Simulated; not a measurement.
# CuWO4 (P-1): magnetic orders compared, part 2 of 2

Aim: at the geometry relaxed with parallel moments, start CuWO4 (P-1) in several magnetic orders and compare their energies.

DFT r²SCAN, scalar-relativistic, plane waves, PAW.

**5. Relaxing the chosen order**

The input, input.yaml:

```yaml
crystal:
  lattice:
    - [4.7220998405, 0.0219525171, 0.0301844654]
    - [0.2318371599, 4.8667456795, 0.0179740764]
    - [0.7749990612, 0.1579981656, 5.8190343558]
  atoms:
    - { symbol: Cu, position: [0.4932413077, 0.7528018936, 0.6548789464], spin: 0.75 }
    - { symbol: Cu, position: [0.5067586923, 0.2471981064, 0.3451210536], spin: -0.75 }
    - { symbol: W, position: [0.0224999302, 0.7448057005, 0.1721724043] }
    - { symbol: W, position: [0.9775000698, 0.2551942995, 0.8278275957] }
    - { symbol: O, position: [0.2510694727, 0.5699484058, 0.3506243229] }
    - { symbol: O, position: [0.7489305273, 0.4300515942, 0.6493756771] }
    - { symbol: O, position: [0.2147123731, 0.5706163958, 0.8795998711] }
    - { symbol: O, position: [0.7852876269, 0.4293836042, 0.1204001289] }
    - { symbol: O, position: [0.7348873869, 0.9038150636, 0.3807430557] }
    - { symbol: O, position: [0.2651126131, 0.0961849364, 0.6192569443] }
    - { symbol: O, position: [0.7835490389, 0.9482992417, 0.9105970899] }
    - { symbol: O, position: [0.2164509611, 0.0517007583, 0.0894029101] }
basis:
  ecutwfc: 500
  ecutrho_ratio: 4
kpoints:
  mp_grid: { grid: [4, 4, 4] }
hamiltonian:
  xc: r2scan
scf:
  occupations: { method: gaussian, width: 0.05 }
output:
  forces: true
  stress: true
  eigenvalues: true
  populations: true
magnetization:
  spin_polarized: true
relax:
  f_tol: 0.01
  max_steps: 30
  cell: { stress_tol: 0.05 }
checkpoint:
  read: start.run
  write: ck
  compress: false
  write_wavefunctions: false
  write_every: 100000
```

The run starts from a saved state of the same cell, the folder start.run.

On the command line:

```sh
dft run input.yaml --threads 8 --pin off --max-ram 22528MiB --backend cpu --events-out ev --progress --plain --runs-dir out
```

What it wrote:

```text
Warning: checkpoint.read: spin seed differs: saved e7bad34ac1ea…, current 5bfe862f0cf6…; the loaded state replaces the seed-built initial guess (but the starting_ns of a DFT+U solve that opens without the state's occupation matrices), so the run may converge into the producing seed's basin, or, where the symmetry group that follows from this deck's starting moments and starting_ns does not hold the saved magnetisation, lose that magnetisation at its first build. Where atoms have moved since the state was saved, this difference can also decide whether moments are moved with them. A self-consistent run of this deck without the state starts from its starting moments and, under a DFT+U term, its starting_ns
Warning: RAYON_NUM_THREADS=8 ignored (pool sized by the plan → 8); use --threads N
Engine: dft, aarch64-unknown-linux-gnu
Pseudopotentials: kind: paw
Pseudopotential: Cu, paw, valence charge 19, recommended cutoff 500 eV (meta_gga), Cu.paw
Pseudopotential: W, paw, valence charge 14, recommended cutoff 500 eV (meta_gga), W.paw
Pseudopotential: O, paw, valence charge 6, recommended cutoff 500 eV (meta_gga), O.paw
Functional definition: r2SCAN
  parameter k0 = 0.174
  parameter k1 = 0.065
  parameter a1 = 4.9479
  exchange = r2scan_x(k0 = k0, k1 = k1, a1 = a1)
  correlation = r2scan_c
Crystal: 12 atoms, lattice volume = 133.573 Å³
Basis set: ecut = 500 eV, 3401 PW (Γ), exchange–correlation on 144×144×180 points (64 copies of the dense FFT grid, shifted against one another)
Bands: 70, of which v1, the nominal top of the filled ones, is band 57 counted from 1 (56 counted from 0)
Symmetry: 1 space group operations
Space group: P1 (ITA 1), of the structure as read, at distance tolerance 5.1e-5 Å
Magnetic group: BNS 2.6 (UNI 6), of the structure as read, at distance tolerance 5.1e-5 Å
k-points: 36 of 64 (time reversal used)
Non-local potential: Cu, projectors of the file, l = 0: 3, l = 1: 2, l = 2: 3, l = 3: 1
Non-local potential: W, projectors of the file, l = 0: 3, l = 1: 2, l = 2: 2, l = 3: 1
Non-local potential: O, projectors of the file, l = 0: 2, l = 1: 2, l = 2: 1
PAW form: soft (Blöchl's): semilocal exchange-correlation on the pseudo side does not see the compensation charge
PAW frozen core: Cu, regenerated for the run's functional (the file was generated under x = pbe(κ = 0.804, μ = 0.2195149727645171), c = pbe(β = 0.06672455060314922))
PAW frozen core: W, regenerated for the run's functional (the file was generated under x = pbe(κ = 0.804, μ = 0.2195149727645171), c = pbe(β = 0.06672455060314922))
PAW frozen core: O, regenerated for the run's functional (the file was generated under x = pbe(κ = 0.804, μ = 0.2195149727645171), c = pbe(β = 0.06672455060314922))
PAW one-centre angular grid: Cu, 590 points (default); XC on 160 Gauss nodes
PAW one-centre angular grid: W, 590 points (default); XC on 160 Gauss nodes
PAW one-centre angular grid: O, 302 points (default); XC on 160 Gauss nodes
Initial density: read from a saved state, or passed on in memory by an earlier SCF of this step, an earlier step, the calling program or the single point that the run made first
Stability of the state it starts from, as read at its close in the collinear treatment: not read, because the mixer in use, unlike msr1, does not test its closes by its own steps (another_mixer); its run was given moments
Starting moments: Σ|m| = 1.5 μB on 2 of 12 sites; this step starts from the density that it was given
Initial wavefunctions: pseudopotential atomic-orbital guess
Functional: x = r2scan, c = r2scan; τ floored in thin density (d = 2e-4 eV/Å³)
iter 1 solved again at ethr=9.95e-8 eV; its pass at ethr=3.10e-3 eV (dr2=1.13e-4 eV) is discarded
SCF iter   1: F=—  HF=-38606.469754 eV  |F-HF|=—  |Δ(HF+E_count)|=         —  Δρ=4.02e-6 (↑4.02e-6 ↓3.99e-6)  dr2=3.17e-8  dr2_τ=1.65e-9  dr2_m=7.42e-9  M=0.000 μB ∫|m|=1.920 μB  β_m=0.30  ethr=9.95e-8  ⟨swp⟩=3.4  Hψ=32247  notcnv=0
eigensolver tolerance schedule: the retry pair's looser diagonalisation over-reported the residual by 3576.47 of it (diagonalisation noise at 0.13 of the residual, at the tolerance the schedule requests for it); recorded, not acted on — ethr = c·dr2/N_el stays at c = 1.0e-1
preconditioner: auto → Resta (q_TF=auto, 2.657 Å⁻¹)  ε∞=6.9  [insulator: Δε(μ)=1.236 eV  Ē_g=11.956 eV  σ=0.050 eV  W_gap=1.00  n_scr=38 (ndim 8)  ℏωp=29.1 eV  f_vac=0.057  D(μ)=0.00/eV (n_scr^D=0)  ε∞_Penn≈6.9]
spin=Collinear: Resta preconditioning applied to the charge; magnetization (m = ρ↑ − ρ↓) channel mixes plain (no charge-response kernel on spin).
SCF iter   2: F=—  HF=-38606.469750 eV  |F-HF|=—  |Δ(HF+E_count)|=   4.78e-6  Δρ=2.66e-6 (↑2.66e-6 ↓2.66e-6)  dr2=1.26e-8  dr2_τ=3.87e-10  dr2_m=3.51e-9  M=0.000 μB ∫|m|=1.920 μB  β_m=0.30  ethr=2.78e-11  ⟨swp⟩=8.5  Hψ=22517  notcnv=0  κ⁻¹=1.0e0(r=1)
SCF iter   3: F=-38606.469750 eV  HF=-38606.469750 eV  |F-HF|=8.37e-10  |Δ(HF+E_count)|=   5.77e-9  Δρ=1.52e-6 (↑1.52e-6 ↓1.52e-6)  dr2=4.60e-9  dr2_τ=1.42e-10  dr2_m=1.21e-9  M=0.000 μB ∫|m|=1.920 μB  ethr=1.11e-11  ⟨swp⟩=1.4  Hψ=10717  notcnv=0
SCF 1 converged in 3 iterations: F = -38606.469750 eV  dr2 = 4.60e-9
relax step   1: F+E_penalty+E_count = -38606.46974964 eV  Δ(F+E_penalty+E_count) = +0.000e0 eV  max|allowed force component| = 8.463e-2 eV/Å  Δτ_max = 0.0000 Å  P = +0.052 GPa  Ω = 133.573 Å³  (3 SCF iters, dr2 threshold 1.00e-7 eV, accepted)
[... from here on, the SCF cycles and remarks between the steps are left out ...]
relax step   2: F+E_penalty+E_count = -38606.47074777 eV  Δ(F+E_penalty+E_count) = -9.981e-4 eV  max|allowed force component| = 5.439e-2 eV/Å  Δτ_max = 0.0048 Å  P = +0.006 GPa  Ω = 133.628 Å³  energy of the carried Pulay correction = -4.504e-5 eV  (7 SCF iters, dr2 threshold 4.48e-7 eV, accepted)
relax step   3: F+E_penalty+E_count = -38606.47108276 eV  Δ(F+E_penalty+E_count) = -3.350e-4 eV  max|allowed force component| = 2.236e-2 eV/Å  Δτ_max = 0.0040 Å  P = -0.013 GPa  Ω = 133.686 Å³  energy of the carried Pulay correction = -9.261e-5 eV  (7 SCF iters, dr2 threshold 1.85e-7 eV, accepted)
relax step   4: F+E_penalty+E_count = -38606.47115218 eV  Δ(F+E_penalty+E_count) = -6.942e-5 eV  max|allowed force component| = 1.412e-2 eV/Å  Δτ_max = 0.0016 Å  P = +0.001 GPa  Ω = 133.692 Å³  energy of the carried Pulay correction = -9.764e-5 eV  (7 SCF iters, dr2 threshold 3.12e-8 eV, accepted)
relax step   5: F+E_penalty+E_count = -38606.47114335 eV  Δ(F+E_penalty+E_count) = +8.830e-6 eV  max|allowed force component| = 2.146e-2 eV/Å  Δτ_max = 0.0021 Å  P = -0.031 GPa  Ω = 133.689 Å³  energy of the carried Pulay correction = -9.513e-5 eV  (7 SCF iters, dr2 threshold 1.25e-8 eV, rejected (line search))
relax step   6: F+E_penalty+E_count = -38606.47117195 eV  Δ(F+E_penalty+E_count) = -1.977e-5 eV  max|allowed force component| = 5.446e-3 eV/Å  Δτ_max = 0.0010 Å  P = +0.014 GPa  Ω = 133.687 Å³  energy of the carried Pulay correction = -9.367e-5 eV  (10 SCF iters, accepted)
relax step   7: F+E_penalty+E_count = -38606.47127076 eV  Δ(F+E_penalty+E_count) = -9.881e-5 eV  max|allowed force component| = 5.424e-3 eV/Å  Δτ_max = 0.0000 Å  P = +0.014 GPa  Ω = 133.687 Å³  stress off target by 4.14e-2 GPa  SCF on the basis re-selected at this cell (its energy is not comparable with the rows above)  (5 SCF iters)
basis re-selected at this cell: Δ(F+E_penalty+E_count) = -9.881e-5 eV, ΔP = -0.000 GPa vs the last step (what re-selecting the basis moved, of the pressure what is left beyond the Pulay correction that the steps carried, after the strain that the cell walked since its last selection, with what the two solves' SCF thresholds leave and, on support functions, any second-order correction that the steps lacked; it is no measure of the basis error at this ecutwfc). This SCF's stress stands 4.14e-2 GPa from its target on what of the cell is left free (relax.cell.stress_tol is 5.00e-2 GPa) and its largest allowed force component is 5.42e-3 eV/Å (relax.f_tol is 1.00e-2 eV/Å): within both
SCF converged after 5 iterations
Stability not checked: this state was not tested for a lower state beside it, because the mixer in use, unlike msr1, does not test its closes by its own steps (another_mixer; see scf.mixing.algorithm and scf.lower_state_search)
Magnetization: 0.0000 μB (57.0000 up, 57.0000 down)
Absolute magnetization: 1.9005 μB (∫|ρ↑−ρ↓|, with the PAW one-centre terms)
Spin contamination: 0.9607 ħ² per cell (⟨S²⟩ above its minimum at these occupations)
Per-site moments (μB) at R_I (Å): [(0.6807891337278927, 0.7949755082024287), (-0.6807891338839184, 0.7949755081248209), (-0.004488501798438805, 0.7309297042528161), (0.004488501273567794, 0.7309297039198608), (-0.045613213442824346, 0.7309297042528161), (0.045613212865627834, 0.7309297039198608), (0.04900064904303829, 0.8033849658092266), (-0.04900064787630892, 0.8033849656228926), (-0.004317643637638167, 0.7651446799292793), (0.0043176453250535944, 0.7651446810909728), (-0.0012797062421625771, 0.7466316814252135), (0.0012797095553443258, 0.7466316802575804)]
Free energy (F): -38606.471271 eV
Harris-Foulkes:  -38606.471271 eV  (|F-HF|=5.82e-11)
Internal energy: -38606.471271 eV  (E = F + TS)
E sigma→0 (E₀):  -38606.471271 eV
Fermi energy:    9.884492 eV
--- Per-component energies (eV) ---
  E_band       = -1563.213640
  E_kinetic    = 2892.555010
  E_local      = -15137.714225  (includes V_loc(G=0)·N_el)
  E_nonlocal   = 1164.808493
  E_hartree    = 6272.880052
  E_xc         = -1245.319670
  E_vxc        = -1601.401937  (∫ρ·V_xc dr)
  E_paw        = -21812.737203  (= ΣΔE_a)
  E_vpaw       = -1524.459434  (= ΣTr[D̂ρ^β])
  E_aug_tail   = 0.008760  (compensation charges beyond the density's cutoff)
  E_vtau       = 97.229801  (kinetic-family band-sum trace: ∫τ·v_τ [+ j·A + Jᵃ·Aᵃ] dr)
  E_ewald      = -10738.918847
  E_core_change = -2.033641  (= ΣΔE_core)
  E_smearing   = -0.000000  (= −TS)
  E_closure    = 0.000000  (closes the sum)
  Σ components = -38606.471271   (vs F -38606.471271, Δ=0.00e0)
--- Forces (eV/Å), atoms counted from 1 ---
  atom   1  Cu    -0.00063743     0.00189912     0.00181129
  atom   2  Cu     0.00063742    -0.00189913    -0.00181132
  atom   3  W     -0.00360888    -0.00049066    -0.00542379
  atom   4  W      0.00360898     0.00049060     0.00542383
  atom   5  O      0.00342519    -0.00281772     0.00362177
  atom   6  O     -0.00342519     0.00281773    -0.00362178
  atom   7  O     -0.00075499    -0.00081208     0.00046317
  atom   8  O      0.00075497     0.00081204    -0.00046319
  atom   9  O     -0.00215222     0.00164193     0.00229752
  atom  10  O      0.00215212    -0.00164191    -0.00229747
  atom  11  O     -0.00177067    -0.00063584    -0.00050074
  atom  12  O      0.00177069     0.00063591     0.00050070
  max |Σ_I F_I| component: 2.97e-10 eV/Å
--- Stress (GPa, compression-positive) ---
        0.015366      -0.026823      -0.000212
       -0.026821       0.005612      -0.013490
       -0.000223      -0.013484       0.019658
  P = ⅓ Tr σ = 0.0135 GPa (0.135 kbar)
--- Band table (eV; the first three rows and the last of 72) ---
  k-point 0 ↑: bands = ["-107.1515", "-105.8613", "-67.3752", "-67.3637", "-63.4473", "-63.3961", "-61.9905", "-61.7854", "-61.7675", "-61.5826", "-31.1708", "-31.0501", "-31.0352", "-30.9811", "-30.9599", "-30.9104", "-10.7665", "-9.5234", "-9.4150", "-9.3777", "-9.3090", "-9.1551", "-8.7634", "-8.5672", "2.3703", "2.7042", "3.0193", "3.1484", "3.5134", "3.7602", "3.9511", "4.3693", "4.5834", "4.7952", "5.0316", "5.4762", "5.5719", "5.6988", "6.0171", "6.1697", "6.4388", "6.5071", "6.8560", "6.9215", "7.1822", "7.3508", "7.4344", "7.5298", "7.6505", "7.7700", "8.0374", "8.2599", "8.3697", "8.4687", "8.5324", "8.6368", "9.2263", "10.5034", "12.5546", "12.8034", "13.0909", "13.3968", "13.6302", "13.9625", "15.4147", "16.8033", "17.1972", "17.5161", "18.0021", "19.7071"]
[... 3 lines left out ...]
--- Relaxed structure (6 steps of the walk, 5 accepted, 1 SCFs on fresh bases) ---
  F+E_penalty+E_count = -38606.47127076 eV   max|allowed force component| = 5.424e-3 eV/Å   (the final SCF, on the basis selected at the relaxed cell)
  cell:  # Å, volume = 133.6870 Å³
    - [4.7214598151391325, 0.02299672185488509, 0.03435109565499932]
    - [0.23287833999635862, 4.868441221042216, 0.01978331421777157]
    - [0.7800244547907469, 0.16012603711366877, 5.823593176795945]
  atoms:
    - { symbol: Cu, position: [0.49387035942345464, 0.7514564560796645, 0.6561335502947606] }
    - { symbol: Cu, position: [0.5061296412884599, 0.24854354463551392, 0.3438664505813172] }
    - { symbol: W, position: [0.021928324779553504, 0.7451574466859765, 0.17250181971751094] }
    - { symbol: W, position: [0.9780716745414084, 0.2548425533929476, 0.8274981799240132] }
    - { symbol: O, position: [0.2501674167130153, 0.5703824428664628, 0.35094233156067395] }
    - { symbol: O, position: [0.7498325825033374, 0.42961755665390816, 0.6490576680743849] }
    - { symbol: O, position: [0.21406919671860777, 0.5708091091244496, 0.8794198658332912] }
    - { symbol: O, position: [0.7859308029253348, 0.42919089090409973, 0.12058013378293495] }
    - { symbol: O, position: [0.7337457527959641, 0.903971711184646, 0.3805858528099313] }
    - { symbol: O, position: [0.26625424861648184, 0.09602828926053017, 0.6194141475981771] }
    - { symbol: O, position: [0.7834565459613188, 0.948588007232022, 0.910892833647731] }
    - { symbol: O, position: [0.21654345373306394, 0.0514119919797783, 0.08910716617527334] }
--- Löwdin populations: 12 sites ---
  site symbol       q [e]    m [muB]
     0     Cu     17.7233     0.6223
     1     Cu     17.7233    -0.6223
     2      W     12.0804    -0.0090
     3      W     12.0804     0.0090
     4      O      6.6703    -0.0596
     5      O      6.6703     0.0596
     6      O      6.7937     0.0637
     7      O      6.7937    -0.0637
     8      O      6.7754    -0.0082
     9      O      6.7754     0.0082
    10      O      6.6725    -0.0004
    11      O      6.6725     0.0004
  spilling = 0.004988 (of n_electrons = 114.000000)
```

It took 2.5 min on 8 threads of Arm Neoverse V1, shared host; peak memory 1.4 GiB.

How the relaxation went:

```
step  energy from step 1 (meV/atom)  largest force component (eV/Å)  pressure (GPa)  volume (Å³/atom)
   1                            0.0                           0.085            0.05            11.131
   2                           -0.1                           0.054            0.01            11.136
   3                           -0.1                           0.022           -0.01            11.140
   4                           -0.1                           0.014            0.00            11.141
   5                           -0.1                           0.021           -0.03            11.141
   6                           -0.1                           0.005            0.01            11.141
   7                           -0.1                           0.005            0.01            11.141
```

Step 1 is the start. Step 5 was tried and not accepted. Step 7 repeats the geometry before it on a plane-wave basis chosen anew for the final cell, which leaves the energy as it was.

This gives: volume 11.141 Å³/atom, pressure 0.01 GPa, mesh gap 1.24 eV, moments in the atoms' spheres Cu 0.68, -0.68 μB.

**6. What came out**

What follows sums up all 2 parts.

| quantity | value |
| --- | --- |
| orders tried | 3 |
| lowest | antiferromagnetic, in the cell as typed |
| largest moment there | 0.68 μB |
| next above it | ferromagnetic, 1.9 meV/atom |
| volume in the chosen order | 11.14 Å³/atom at 0.01 GPa |

What this shows: Of the orders that kept their pattern, the lowest is: antiferromagnetic, in the cell as typed. The next lies 1.9 meV/atom higher, too close to settle here. Only these orders were tried, at zero temperature; the one found in experiment may not be among them. Spin–orbit coupling is left out, though the cell holds W; in elements this heavy it can shift levels and gaps by tenths of an eV.
